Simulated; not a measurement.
**AlGaN2: energies, forces and stress near the listed structure**

Aim: see how energy, forces, stress and gap of AlGaN2 answer to further strains and shifts, swapped elements. Nothing is relaxed unless a step says so.

Method: DFT PBE, scalar-relativistic, plane waves, PAW.

## 1. Starting point

Symmetry: P-4m2, No. 115, tetragonal system. The conventional cell has a = 3.141 Å, b = 3.141 Å, c = 4.424 Å, α = 90.00°, β = 90.00°, γ = 90.00°. Al (site symmetry -4m2) is surrounded by 4 N at 1.89 Å. Ga (site symmetry -4m2) has 4 N at 1.95 Å as nearest neighbours. N (site symmetry 2mm) is surrounded by 2 Al at 1.89 Å and 2 Ga at 1.95 Å.

Structure file:

```
CELL_PARAMETERS angstrom
3.14088 0.00000 0.00000
0.00000 3.14088 0.00000
0.00000 0.00000 4.42384
ATOMIC_POSITIONS crystal
Al 0.50000 0.50000 0.50000
Ga 0.00000 0.00000 0.00000
N 0.50000 0.00000 0.73827
N 0.00000 0.50000 0.26173
```

The structure comes from the Materials Project (structure only).

## 2. One element swapped, cell strained: Al → In, first probe

Against the listed cell: In takes all sites of Al, and lengths are scaled by 1.033 as a first guess of the size; strain xx, yy, zz, yz, xz, xy = +2.5, +2.5, +4.0, +0.0, +0.0, +0.0 %; atoms moved by 0.15 Å root mean square, at most 0.21 Å.

input.yaml reads:

```yaml
crystal:
  lattice:
    - [3.3260261542, 0.0, 0.0]
    - [0.0, 3.3260261542, 0.0]
    - [0.0, 0.0, 4.7531445754]
  atoms:
    - { symbol: In, position: [0.5, 0.5, 0.5] }
    - { symbol: Ga, position: [0.0, 0.0, 0.0] }
    - { symbol: "N", position: [0.5, 0.0, 0.6903127744] }
    - { symbol: "N", position: [0.0, 0.5, 0.3096872256] }
basis:
  ecutwfc: 420
kpoints:
  mp_grid: { grid: [6, 6, 4] }
hamiltonian:
  xc: pbe
scf:
  occupations: { method: gaussian, width: 0.1 }
output:
  forces: true
  stress: true
  eigenvalues: true
```

What it wrote:

```text
Warning: RAYON_NUM_THREADS=1 ignored (pool sized by the plan → 1); use --threads N
Engine: dft, aarch64-unknown-linux-gnu
Pseudopotentials: kind: paw
Pseudopotential: In, paw, valence charge 13, recommended cutoff 420 eV (normal), In.paw
Pseudopotential: Ga, paw, valence charge 13, recommended cutoff 420 eV (normal), Ga.paw
Pseudopotential: N, paw, valence charge 5, recommended cutoff 420 eV (normal), N.paw
Functional definition: PBE
  parameter kappa = 0.804
  parameter beta = 0.06672455060314922
  exchange = pbe_x(kappa = kappa, mu = beta*pi^2/3)
  correlation = pbe_c(beta = beta)
Crystal: 4 atoms, lattice volume = 52.581 Å³
Basis set: ecut = 420 eV, 1039 PW (Γ), exchange–correlation on 48×48×64 points (8 copies of the dense FFT grid, shifted against one another)
Bands: 22, of which v1, the nominal top of the filled ones, is band 18 counted from 1 (17 counted from 0)
Symmetry: 8 space group operations
Space group: P-4m2 (ITA 115), of the structure as read, at distance tolerance 3.7e-5 Å
k-points: 30 of 144 (time reversal used)
Non-local potential: In, projectors of the file, l = 0: 2, l = 1: 2, l = 2: 2, l = 3: 2
Non-local potential: Ga, projectors of the file, l = 0: 2, l = 1: 2, l = 2: 3, l = 3: 1
Non-local potential: N, projectors of the file, l = 0: 2, l = 1: 2, l = 2: 1
PAW form: soft (Blöchl's): semilocal exchange-correlation on the pseudo side does not see the compensation charge
PAW one-centre angular grid: In, 590 points (default); XC on 64 Gauss nodes
PAW one-centre angular grid: Ga, 590 points (default); XC on 64 Gauss nodes
PAW one-centre angular grid: N, 110 points (default); XC on 64 Gauss nodes
Initial density: superposition of atomic densities (neutral atoms: chi_scale 0, normalization atom), corrected by the library's trained network
Initial wavefunctions: pseudopotential atomic-orbital guess
Functional: x = pbe(κ = 0.804, μ = 0.2195149727645171), c = pbe(β = 0.06672455060314922)
SCF iter   1: F=—  HF=-10145.483624 eV  |F-HF|=—  |Δ(HF+E_count)|=         —  Δρ=2.47e-3  dr2=1.76e-3  ethr=1.77e-3  ⟨swp⟩=5.4  Hψ=2778  notcnv=0
preconditioner: auto → none  [insulator: Δε(μ)=1.309 eV  Ē_g=15.217 eV  σ=0.100 eV  W_gap=0.63  n_scr=14 (ndim 8)  ℏωp=30.7 eV  f_vac=0.003  D(μ)=0.25/eV (n_scr^D=0)  ε∞_Penn≈5.1]
SCF iter   2: F=—  HF=-10145.484363 eV  |F-HF|=—  |Δ(HF+E_count)|=   7.39e-4  Δρ=1.17e-3  dr2=3.00e-4  ethr=4.89e-6  ⟨swp⟩=2.1  Hψ=1414  notcnv=0
SCF iter   3: F=—  HF=-10145.484561 eV  |F-HF|=—  |Δ(HF+E_count)|=   1.98e-4  Δρ=2.82e-4  dr2=2.70e-5  ethr=8.32e-7  ⟨swp⟩=2.8  Hψ=1195  notcnv=0
SCF iter   4: F=—  HF=-10145.484574 eV  |F-HF|=—  |Δ(HF+E_count)|=   1.24e-5  Δρ=4.33e-5  dr2=1.06e-6  ethr=7.51e-8  ⟨swp⟩=2.0  Hψ=1156  notcnv=0
iter 5 did not close the SCF: its close was put off for the readings that it lacked (scf_convergence_deferred on its scf_iter line)
SCF iter   5: F=-10145.484574 eV  HF=-10145.484574 eV  |F-HF|=6.11e-8  |Δ(HF+E_count)|=   1.30e-7  Δρ=1.91e-5  dr2=8.07e-8  ethr=2.95e-9  ⟨swp⟩=2.0  Hψ=1139  notcnv=0
SCF iter   6: F=-10145.484574 eV  HF=-10145.484574 eV  |F-HF|=6.78e-9  |Δ(HF+E_count)|=   8.09e-8  Δρ=4.40e-6  dr2=8.16e-9  ethr=2.24e-10  ⟨swp⟩=2.2  Hψ=2480  notcnv=0
SCF 1 converged in 6 iterations: F = -10145.484574 eV  dr2 = 8.16e-9
SCF converged after 6 iterations
Free energy (F): -10145.484574 eV
Harris-Foulkes:  -10145.484574 eV  (|F-HF|=6.78e-9)
Internal energy: -10145.483333 eV  (E = F + TS)
E sigma→0 (E₀):  -10145.483953 eV
Entropy (-TS):   -0.001241 eV (-0.310 meV/atom)
Fermi energy:    10.348947 eV
--- Per-component energies (eV) ---
  E_band       = 0.703448
  E_kinetic    = 628.716277
  E_local      = -3245.349915  (includes V_loc(G=0)·N_el)
  E_nonlocal   = 892.188317
  E_hartree    = 1400.455406
  E_xc         = -405.162685
  E_vxc        = -311.227957  (∫ρ·V_xc dr)
  E_paw        = -6405.855046  (= ΣΔE_a)
  E_vpaw       = -764.531015  (= ΣTr[D̂ρ^β])
  E_aug_tail   = 0.000161  (compensation charges beyond the density's cutoff)
  E_ewald      = -3010.475848
  E_smearing   = -0.001241  (= −TS)
  E_closure    = 0.000000  (closes the sum)
  Σ components = -10145.484574   (vs F -10145.484574, Δ=0.00e0)
--- Forces (eV/Å), atoms counted from 1 ---
  atom   1  In    -0.00000000     0.00000000     0.00000000
  atom   2  Ga    -0.00000000     0.00000000     0.00000000
  atom   3  N      0.00000000     0.00000000     8.54980006
  atom   4  N      0.00000000     0.00000000    -8.54980006
  max |Σ_I F_I| component: 2.78e-17 eV/Å
--- Stress (GPa, compression-positive) ---
       44.016517       0.000000      -0.000000
        0.000000      44.016517       0.000000
       -0.000000       0.000000      14.360571
  P = ⅓ Tr σ = 34.1312 GPa (341.312 kbar)
--- Band table (eV; the first three rows and the last of 30) ---
  k-point 0: bands = ["-5.8867", "-5.8506", "-4.1257", "-4.0435", "-4.0435", "-4.0060", "-3.9912", "-3.2078", "-3.2078", "-2.9091", "-2.5271", "-0.3617", "4.4149", "7.3240", "7.3240", "9.9482", "10.2723", "10.3247", "10.3247", "13.7333", "16.7943", "18.3403"]
  k-point 1: bands = ["-5.9275", "-5.7251", "-4.1142", "-4.0310", "-4.0310", "-4.0054", "-3.9899", "-3.2296", "-3.2296", "-2.8244", "-2.5278", "-0.9300", "5.2177", "7.5402", "7.5402", "8.5595", "10.0208", "10.0208", "11.7181", "14.0068", "16.7469", "18.3690"]
  k-point 2: bands = ["-5.9357", "-5.6283", "-4.0916", "-4.0178", "-4.0178", "-4.0048", "-3.9984", "-3.2520", "-3.2520", "-2.6710", "-2.5285", "-1.4981", "6.3238", "7.4283", "7.8194", "7.8194", "9.6570", "9.6570", "13.2826", "13.4787", "16.5549", "18.3517"]
  k-point 29: bands = ["-5.3202", "-5.3202", "-4.0956", "-3.9831", "-3.9532", "-3.9095", "-3.9095", "-3.0927", "-3.0793", "-2.5817", "-0.5265", "-0.5265", "3.7924", "5.2869", "6.5794", "6.5794", "6.8557", "7.3099", "14.1363", "14.8036", "14.8036", "17.9141"]
```

It took 3.7 s on 1 thread of an Arm CPU, shared host; peak memory 0.34 GiB.

## 3. Substitution of an element, cell strained: Al → In

Changes to input.yaml since step 2:

```diff
@@ -13,3 +13,3 @@
 kpoints:
-  mp_grid: { grid: [6, 6, 4] }
+  mp_grid: { grid: [12, 12, 10] }
 hamiltonian:
```

What it wrote:

```text
Warning: RAYON_NUM_THREADS=1 ignored (pool sized by the plan → 1); use --threads N
[... 10 set-up lines as earlier in the session ...]
Crystal: 4 atoms, lattice volume = 52.581 Å³
Basis set: ecut = 420 eV, 1039 PW (Γ), exchange–correlation on 48×48×64 points (8 copies of the dense FFT grid, shifted against one another)
Bands: 22, of which v1, the nominal top of the filled ones, is band 18 counted from 1 (17 counted from 0)
[... 2 set-up lines as earlier in the session ...]
k-points: 168 of 1440 (time reversal used)
[... 10 set-up lines as earlier in the session ...]
SCF iter   1: F=—  HF=-10145.490257 eV  |F-HF|=—  |Δ(HF+E_count)|=         —  Δρ=2.44e-3  dr2=1.74e-3  ethr=1.77e-3  ⟨swp⟩=5.4  Hψ=15539  notcnv=0
preconditioner: auto → none  [insulator: Δε(μ)=0.434 eV  Ē_g=15.217 eV  σ=0.100 eV  W_gap=0.85  n_scr=14 (ndim 8)  ℏωp=30.7 eV  f_vac=0.003  D(μ)=0.04/eV (n_scr^D=0)  ε∞_Penn≈5.1]
SCF iter   2: F=—  HF=-10145.490983 eV  |F-HF|=—  |Δ(HF+E_count)|=   7.25e-4  Δρ=1.16e-3  dr2=2.94e-4  ethr=4.83e-6  ⟨swp⟩=2.1  Hψ=8005  notcnv=0
SCF iter   3: F=—  HF=-10145.491179 eV  |F-HF|=—  |Δ(HF+E_count)|=   1.96e-4  Δρ=2.84e-4  dr2=2.70e-5  ethr=8.15e-7  ⟨swp⟩=2.9  Hψ=6838  notcnv=0
SCF iter   4: F=—  HF=-10145.491194 eV  |F-HF|=—  |Δ(HF+E_count)|=   1.46e-5  Δρ=4.35e-5  dr2=1.03e-6  ethr=7.49e-8  ⟨swp⟩=2.0  Hψ=6411  notcnv=0
iter 5 did not close the SCF: its close was put off for the readings that it lacked (scf_convergence_deferred on its scf_iter line)
SCF iter   5: F=-10145.491194 eV  HF=-10145.491193 eV  |F-HF|=5.80e-8  |Δ(HF+E_count)|=   1.29e-7  Δρ=1.92e-5  dr2=8.25e-8  ethr=2.85e-9  ⟨swp⟩=2.0  Hψ=6417  notcnv=0
SCF iter   6: F=-10145.491194 eV  HF=-10145.491194 eV  |F-HF|=7.75e-9  |Δ(HF+E_count)|=   7.86e-8  Δρ=4.48e-6  dr2=8.58e-9  ethr=2.29e-10  ⟨swp⟩=2.1  Hψ=13759  notcnv=0
SCF 1 converged in 6 iterations: F = -10145.491194 eV  dr2 = 8.58e-9
SCF converged after 6 iterations
Free energy (F): -10145.491194 eV
Harris-Foulkes:  -10145.491194 eV  (|F-HF|=7.75e-9)
Internal energy: -10145.490999 eV  (E = F + TS)
E sigma→0 (E₀):  -10145.491096 eV
Entropy (-TS):   -0.000195 eV (-0.049 meV/atom)
Fermi energy:    10.398264 eV
--- Per-component energies (eV) ---
  E_band       = 0.723151
  E_kinetic    = 628.711228
  E_local      = -3245.380090  (includes V_loc(G=0)·N_el)
  E_nonlocal   = 892.191154
  E_hartree    = 1400.489922
  E_xc         = -405.156863
  E_vxc        = -311.220770  (∫ρ·V_xc dr)
  E_paw        = -6405.870662  (= ΣΔE_a)
  E_vpaw       = -764.554884  (= ΣTr[D̂ρ^β])
  E_aug_tail   = 0.000161  (compensation charges beyond the density's cutoff)
  E_ewald      = -3010.475848
  E_smearing   = -0.000195  (= −TS)
  E_closure    = -0.000000  (closes the sum)
  Σ components = -10145.491194   (vs F -10145.491194, Δ=0.00e0)
--- Forces (eV/Å), atoms counted from 1 ---
  atom   1  In    -0.00000000     0.00000000     0.00000000
  atom   2  Ga    -0.00000000     0.00000000     0.00000000
  atom   3  N      0.00000000     0.00000000     8.55771013
  atom   4  N      0.00000000     0.00000000    -8.55771013
  max |Σ_I F_I| component: 4.16e-17 eV/Å
--- Stress (GPa, compression-positive) ---
       43.977788       0.000000      -0.000000
        0.000000      43.977788       0.000000
       -0.000000       0.000000      14.332220
  P = ⅓ Tr σ = 34.0959 GPa (340.959 kbar)
--- Band table (eV; the first three rows and the last of 168) ---
  k-point 0: bands = ["-5.8861", "-5.8493", "-4.1259", "-4.0433", "-4.0433", "-4.0063", "-3.9910", "-3.2053", "-3.2053", "-2.9067", "-2.5251", "-0.3611", "4.4149", "7.3245", "7.3245", "9.9487", "10.2718", "10.3253", "10.3253", "13.7332", "16.7949", "18.3400"]
  k-point 1: bands = ["-5.9042", "-5.8154", "-4.1243", "-4.0410", "-4.0410", "-4.0062", "-3.9903", "-3.2094", "-3.2094", "-2.8935", "-2.5252", "-0.4744", "4.5659", "7.3625", "7.3625", "9.4659", "10.2701", "10.2701", "10.7602", "13.7967", "16.7996", "18.3450"]
  k-point 2: bands = ["-5.9212", "-5.7562", "-4.1188", "-4.0347", "-4.0347", "-4.0058", "-3.9894", "-3.2203", "-3.2203", "-2.8528", "-2.5255", "-0.7587", "4.9628", "7.4691", "7.4691", "8.8599", "10.1198", "10.1198", "11.3916", "13.9428", "16.7836", "18.3593"]
  k-point 167: bands = ["-5.3191", "-5.3191", "-4.0959", "-3.9834", "-3.9530", "-3.9090", "-3.9090", "-3.0908", "-3.0773", "-2.5789", "-0.5250", "-0.5250", "3.7934", "5.2868", "6.5790", "6.5790", "6.8563", "7.3105", "14.1364", "14.8034", "14.8034", "17.9143"]
```

Run time: 20 s. Hardware: 1 thread of an Arm CPU, shared host; peak memory 0.47 GiB.

## 4. A change within the space group

The change: strain xx, yy, zz, yz, xz, xy = -1.0, -1.0, -2.5, +0.0, +0.0, +0.0 %; atoms moved by 0.25 Å root mean square, at most 0.35 Å.

input.yaml reads:

```yaml
crystal:
  lattice:
    - [3.1102220887, 0.0, 0.0]
    - [0.0, 3.1102220887, 0.0]
    - [0.0, 0.0, 4.3143037126]
  atoms:
    - { symbol: Al, position: [0.5, 0.5, 0.5] }
    - { symbol: Ga, position: [0.0, 0.0, 0.0] }
    - { symbol: "N", position: [0.5, 0.0, 0.8181848693] }
    - { symbol: "N", position: [0.0, 0.5, 0.1818151307] }
basis:
  ecutwfc: 420
kpoints:
  mp_grid: { grid: [10, 10, 6] }
hamiltonian:
  xc: pbe
scf:
  occupations: { method: gaussian, width: 0.02 }
output:
  forces: true
  stress: true
  eigenvalues: true
```

What it wrote:

```text
Warning: RAYON_NUM_THREADS=1 ignored (pool sized by the plan → 1); use --threads N
[... 2 set-up lines as earlier in the session ...]
Pseudopotential: Al, paw, valence charge 3, recommended cutoff 420 eV (normal), Al.paw
[... 7 set-up lines as earlier in the session ...]
Crystal: 4 atoms, lattice volume = 41.734 Å³
Basis set: ecut = 420 eV, 815 PW (Γ), exchange–correlation on 48×48×60 points (8 copies of the dense FFT grid, shifted against one another)
Bands: 17, of which v1, the nominal top of the filled ones, is band 13 counted from 1 (12 counted from 0)
[... 1 set-up line as earlier in the session ...]
Space group: P-4m2 (ITA 115), of the structure as read, at distance tolerance 3.5e-5 Å
k-points: 84 of 600 (time reversal used)
Non-local potential: Al, projectors of the file, l = 0: 2, l = 1: 2, l = 2: 1
[... 3 set-up lines as earlier in the session ...]
PAW one-centre angular grid: Al, 110 points (default); XC on 64 Gauss nodes
[... 5 set-up lines as earlier in the session ...]
SCF iter   1: F=—  HF=-5088.750787 eV  |F-HF|=—  |Δ(HF+E_count)|=         —  Δρ=2.81e-3  dr2=1.66e-3  ethr=1.77e-3  ⟨swp⟩=6.1  Hψ=7408  notcnv=0
preconditioner: auto → none  [insulator: Δε(μ)=2.138 eV  Ē_g=15.166 eV  σ=0.020 eV  W_gap=1.00  n_scr=14 (ndim 8)  ℏωp=29.3 eV  f_vac=0.000  D(μ)=0.00/eV (n_scr^D=0)  ε∞_Penn≈4.7]
SCF iter   2: F=—  HF=-5088.751515 eV  |F-HF|=—  |Δ(HF+E_count)|=   7.28e-4  Δρ=1.29e-3  dr2=2.49e-4  ethr=6.40e-6  ⟨swp⟩=2.1  Hψ=3356  notcnv=0
SCF iter   3: F=—  HF=-5088.751780 eV  |F-HF|=—  |Δ(HF+E_count)|=   2.65e-4  Δρ=2.98e-4  dr2=2.52e-5  ethr=9.56e-7  ⟨swp⟩=2.8  Hψ=2784  notcnv=0
SCF iter   4: F=—  HF=-5088.751793 eV  |F-HF|=—  |Δ(HF+E_count)|=   1.33e-5  Δρ=1.05e-4  dr2=2.38e-6  ethr=9.70e-8  ⟨swp⟩=2.0  Hψ=2491  notcnv=0
iter 5 did not close the SCF: its close was put off for the readings that it lacked (scf_convergence_deferred on its scf_iter line)
SCF iter   5: F=-5088.751793 eV  HF=-5088.751793 eV  |F-HF|=1.85e-8  |Δ(HF+E_count)|=   4.82e-7  Δρ=2.14e-5  dr2=9.15e-8  ethr=9.15e-9  ⟨swp⟩=2.0  Hψ=2490  notcnv=0
SCF iter   6: F=-5088.751793 eV  HF=-5088.751793 eV  |F-HF|=2.25e-10  |Δ(HF+E_count)|=   3.53e-8  Δρ=2.88e-6  dr2=1.68e-9  ethr=3.52e-10  ⟨swp⟩=2.5  Hψ=5312  notcnv=0
SCF 1 converged in 6 iterations: F = -5088.751793 eV  dr2 = 1.68e-9
SCF converged after 6 iterations
Free energy (F): -5088.751793 eV
Harris-Foulkes:  -5088.751793 eV  (|F-HF|=2.25e-10)
Internal energy: -5088.751793 eV  (E = F + TS)
E sigma→0 (E₀):  -5088.751793 eV
Fermi energy:    10.758385 eV
--- Per-component energies (eV) ---
  E_band       = 23.416616
  E_kinetic    = 412.776533
  E_local      = -2703.666019  (includes V_loc(G=0)·N_el)
  E_nonlocal   = 531.152592
  E_hartree    = 1242.102222
  E_xc         = -233.308439
  E_vxc        = -245.636791  (∫ρ·V_xc dr)
  E_paw        = -2712.845677  (= ΣΔE_a)
  E_vpaw       = -455.414580  (= ΣTr[D̂ρ^β])
  E_aug_tail   = 0.000075  (compensation charges beyond the density's cutoff)
  E_ewald      = -1624.963081
  E_smearing   = -0.000000  (= −TS)
  E_closure    = 0.000000  (closes the sum)
  Σ components = -5088.751793   (vs F -5088.751793, Δ=0.00e0)
--- Forces (eV/Å), atoms counted from 1 ---
  atom   1  Al     0.00000000     0.00000000     0.00000000
  atom   2  Ga    -0.00000000     0.00000000     0.00000000
  atom   3  N      0.00000000     0.00000000    -9.02478196
  atom   4  N      0.00000000     0.00000000     9.02478196
  max |Σ_I F_I| component: 1.39e-17 eV/Å
--- Stress (GPa, compression-positive) ---
       47.567533       0.000000      -0.000000
        0.000000      47.567533       0.000000
       -0.000000       0.000000      14.654902
  P = ⅓ Tr σ = 36.5967 GPa (365.967 kbar)
--- Band table (eV; the first three rows and the last of 84) ---
  k-point 0: bands = ["-7.2367", "-5.6800", "-3.6691", "-3.6691", "-3.4844", "-3.1281", "-1.3649", "4.0847", "6.2628", "6.2628", "9.0855", "9.6957", "9.6957", "11.8210", "13.0192", "16.7617", "19.8383"]
  k-point 1: bands = ["-7.1487", "-5.7251", "-3.6710", "-3.6710", "-3.4581", "-3.1281", "-1.6404", "4.4550", "6.3357", "6.3357", "8.5665", "9.5673", "9.5673", "12.1780", "13.6581", "16.9503", "19.8696"]
  k-point 2: bands = ["-6.9372", "-5.8484", "-3.6749", "-3.6749", "-3.3817", "-3.1279", "-2.1597", "5.3109", "6.4984", "6.4984", "7.5147", "9.2974", "9.2974", "13.2917", "14.7290", "17.4748", "18.4108"]
  k-point 83: bands = ["-5.2811", "-5.2811", "-3.5801", "-3.5290", "-3.2508", "-1.8343", "-1.8343", "2.1862", "5.5913", "5.7633", "5.7633", "5.8612", "6.0391", "15.0079", "15.0079", "17.4403", "17.5016"]
```

Wall time 6.7 s (1 thread of an Arm CPU, shared host); peak memory 0.35 GiB.

## 5. All points side by side

```
step                                                case  energy (meV/atom)  pressure (GPa)  largest force (eV/Å)  gap on the mesh (eV)
   3  substitution of an element, cell strained: Al → In                n/a            34.1                  8.56                  0.00
   4                     a change within the space group               +0.0            36.6                  9.02                  2.13
```

Energies are counted from step 4, with the smearing taken to zero. Other atoms or functionals have another zero of energy (n/a). A gap of 0.00 means none on the mesh at this level.

What this shows: The final runs have no spin polarisation, so no magnetic state was tried and one may lie lower.

The gaps are Kohn-Sham values of a semilocal functional, not quasiparticle or optical gaps. Such gaps usually fall short of the measured ones.
